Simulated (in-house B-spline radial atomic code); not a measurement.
# Au⁷⁷⁺: other nuclei and constants

Thought experiments on Au⁷⁷⁺: change the nuclear charge and the speed of light, one thing at a time, and follow the levels.

Method: Dirac-Hartree-Fock, average of configuration, Fermi nucleus, basis-set limit. Code: in-house B-spline radial atomic code version 1.

### Step 1. Starting point

- element: gold (Z = 79)
- charge: +77
- electrons: 2
- configuration: 1s2
- Hamiltonian: Dirac-Coulomb
- nucleus: Fermi, rms radius 5.437 fm

Input settings:

```ini
Z = 79
electrons = 2.0
configuration = 1s2
hamiltonian = dirac
method = hf
spin_polarised = False
nucleus = fermi
rms_radius = 5.4371
mass_number = 197
atomic_mass = 196.966570103
speed_of_light = 137.035999084
```

From the earlier run of the reference: total energy -6808.646518 hartree (electron-nucleus part -15171.2458, recoil term 0.01896305). Levels, eight at most:

```csv
orbital,occupation,energy (eV),<r> (bohr)
1s1/2,2,-91864.1,0.01678
```

### Step 2. Speed of light × 1.02

Settings: those of step 1 with these lines changed.

```diff
@@ -10,2 +10,2 @@
 atomic_mass = 196.966570103
-speed_of_light = 137.035999084
+speed_of_light = 139.77671906568
```

The program writes no log. Results of the run, from its result record (rounded, main fields):

```text
{
  "status": "converged",
  "scf [iteration, energy, orbital gradient]": [
    [1, -6778.95712106, 3.11],
    [2, -6779.71971959, 0.00994],
    [3, -6779.71972298, 0.00499],
    [4, -6779.71972383, 0.0025],
    [5, -6779.71972411, 9.36e-06],
    [6, -6779.71972411, 2.17e-08]
  ],
  "energy [hartree]": {"total": -6779.71972411, "kinetic": 8193.90169086, "nuclear": -15030.0056566, "coulomb": 112.768483201, "exact_exchange": -56.3842416003},
  "orbitals [hartree, bohr; first row names the columns]": [
    ["name", "occ", "eps", "<r>"],
    ["1s1/2", 2.0, -3361.6677413, 0.016876]
  ],
  "sum_r [bohr^k]": {"-1": 190.2885, "1": 0.03375289, "2": 0.0007848355},
  "energy_minus_base [hartree]": 28.9267939
}
```

Wall time 0.07 s (1 thread, shared host).

energy_minus_base is the energy less that of the reference run.

### Step 3. Speed of light × 0.98

Settings: those of step 2 with these lines changed.

```diff
@@ -10,2 +10,2 @@
 atomic_mass = 196.966570103
-speed_of_light = 139.77671906568
+speed_of_light = 134.29527910232
```

From the record:

```text
{
  "status": "converged",
  "scf [iteration, energy, orbital gradient]": [
    [1, -6839.12416429, 3.15],
    [2, -6839.92535615, 0.0101],
    [3, -6839.92535965, 0.00506],
    [4, -6839.92536053, 0.00254],
    [5, -6839.92536083, 9.16e-06],
    [6, -6839.92536083, 2.13e-08]
  ],
  "energy [hartree]": {"total": -6839.92536083, "kinetic": 8428.41453475, "nuclear": -15325.5085954, "coulomb": 114.337399696, "exact_exchange": -57.168699848},
  "orbitals [hartree, bohr; first row names the columns]": [
    ["name", "occ", "eps", "<r>"],
    ["1s1/2", 2.0, -3391.3783305, 0.016672]
  ],
  "sum_r [bohr^k]": {"-1": 194.0346, "1": 0.03334483, "2": 0.0007685477},
  "energy_minus_base [hartree]": -31.2788428
}
```

It took 0.06 s on 1 thread, shared host.

### Step 4. Speed of light × 2

Settings: those of step 3 with these lines changed.

```diff
@@ -10,2 +10,2 @@
 atomic_mass = 196.966570103
-speed_of_light = 134.29527910232
+speed_of_light = 274.071998168
```

From the record:

```text
{
  "status": "converged",
  "scf [iteration, energy, orbital gradient]": [
    [1, -6324.11933746, 2.77],
    [2, -6324.62688512, 0.00898],
    [3, -6324.62688729, 0.00451],
    [4, -6324.62688784, 0.00226],
    [5, -6324.62688802, 1.01e-05],
    [6, -6324.62688802, 1.98e-08]
  ],
  "energy [hartree]": {"total": -6324.62688803, "kinetic": 6601.54496291, "nuclear": -12976.8954312, "coulomb": 101.447160451, "exact_exchange": -50.7235802254},
  "orbitals [hartree, bohr; first row names the columns]": [
    ["name", "occ", "eps", "<r>"],
    ["1s1/2", 2.0, -3136.9516539, 0.018544]
  ],
  "sum_r [bohr^k]": {"-1": 164.2747, "1": 0.03708839, "2": 0.0009242126},
  "energy_minus_base [hartree]": 484.01963
}
```

Run time: 0.04 s. Hardware: 1 thread, shared host.

### Step 5. Speed of light × 100

Settings: those of step 4 with these lines changed.

```diff
@@ -10,2 +10,2 @@
 atomic_mass = 196.966570103
-speed_of_light = 274.071998168
+speed_of_light = 13703.5999084
```

From the record:

```text
{
  "status": "converged",
  "scf [iteration, energy, orbital gradient]": [
    [1, -6190.80573736, 2.49],
    [2, -6191.25093319, 0.00836],
    [3, -6191.25093497, 0.0042],
    [4, -6191.25093542, 0.00211],
    [5, -6191.25093557, 1.01e-05]
  ],
  "energy [hartree]": {"total": -6191.25093557, "kinetic": 6190.28787659, "nuclear": -12430.68782, "coulomb": 98.2980157176, "exact_exchange": -49.1490078588},
  "orbitals [hartree, bohr; first row names the columns]": [
    ["name", "occ", "eps", "<r>"],
    ["1s1/2", 2.0, -3071.0509639, 0.019079]
  ],
  "sum_r [bohr^k]": {"-1": 157.3572, "1": 0.03815875, "2": 0.0009712957},
  "energy_minus_base [hartree]": 617.395582
}
```

It took 0.04 s on 1 thread, shared host.

### Step 6. Nuclear charge +0.1

Settings: those of step 5 with these lines changed.

```diff
@@ -1,2 +1,2 @@
-Z = 79
+Z = 79.1
 electrons = 2.0
@@ -10,2 +10,2 @@
 atomic_mass = 196.966570103
-speed_of_light = 13703.5999084
+speed_of_light = 137.035999084
```

From the record:

```text
{
  "status": "converged",
  "scf [iteration, energy, orbital gradient]": [
    [1, -6827.08632958, 3.14],
    [2, -6827.86872299, 0.01],
    [3, -6827.86872643, 0.00503],
    [4, -6827.86872729, 0.00252],
    [5, -6827.86872758, 9.26e-06],
    [6, -6827.86872758, 2.13e-08]
  ],
  "energy [hartree]": {"total": -6827.86872758, "kinetic": 8334.36843525, "nuclear": -15219.0942332, "coulomb": 113.714140805, "exact_exchange": -56.8570704023},
  "orbitals [hartree, bohr; first row names the columns]": [
    ["name", "occ", "eps", "<r>"],
    ["1s1/2", 2.0, -3385.5058286, 0.01675]
  ],
  "sum_r [bohr^k]": {"-1": 192.4414, "1": 0.03350041, "2": 0.0007744658},
  "energy_minus_base [hartree]": -19.2222096
}
```

Wall time 0.05 s (1 thread, shared host).

### Step 7. Nuclear charge +0.5

Settings: those of step 6 with these lines changed.

```diff
@@ -1,2 +1,2 @@
-Z = 79.1
+Z = 79.5
 electrons = 2.0
```

From the record:

```text
{
  "status": "converged",
  "scf [iteration, energy, orbital gradient]": [
    [1, -6904.33271832, 3.16],
    [2, -6905.12067436, 0.0101],
    [3, -6905.12067778, 0.00504],
    [4, -6905.12067864, 0.00253],
    [5, -6905.12067892, 9.2e-06],
    [6, -6905.12067892, 2.11e-08]
  ],
  "energy [hartree]": {"total": -6905.12067892, "kinetic": 8449.36806921, "nuclear": -15411.7351824, "coulomb": 114.492868542, "exact_exchange": -57.2464342708},
  "orbitals [hartree, bohr; first row names the columns]": [
    ["name", "occ", "eps", "<r>"],
    ["1s1/2", 2.0, -3423.9371223, 0.01664]
  ],
  "sum_r [bohr^k]": {"-1": 193.8977, "1": 0.03327952, "2": 0.0007646099},
  "energy_minus_base [hartree]": -96.4741609
}
```

Wall time 0.05 s (1 thread, shared host).

### Step 8. The shifts

All values are changes from the reference run; energy changes under 2e-04 eV count as noise.

| change | Δ total energy (eV) | Δ 1s1/2 level (eV) |
| --- | --- | --- |
| speed of light × 1.02 | +787.1 | +388.5 |
| speed of light × 0.98 | -851.1 | -420 |
| speed of light × 2 | +1.317e+04 | +6503 |
| speed of light × 100 | +1.68e+04 | +8297 |
| nuclear charge +0.1 | -523.1 | -260.2 |
| nuclear charge +0.5 | -2625 | -1306 |

What this shows: The largest shift, +1.68e+04 eV, belongs to the run "speed of light × 100". With the speed of light a hundred times larger relativity all but vanishes, so that run measures the relativistic lowering of the energy: 16800 eV. Adding 0.1 to the nuclear charge changes the energy by -19.222 hartree; 0.1 times the Hellmann-Feynman slope (electron-nucleus energy over Z) gives -19.204 hartree to first order.
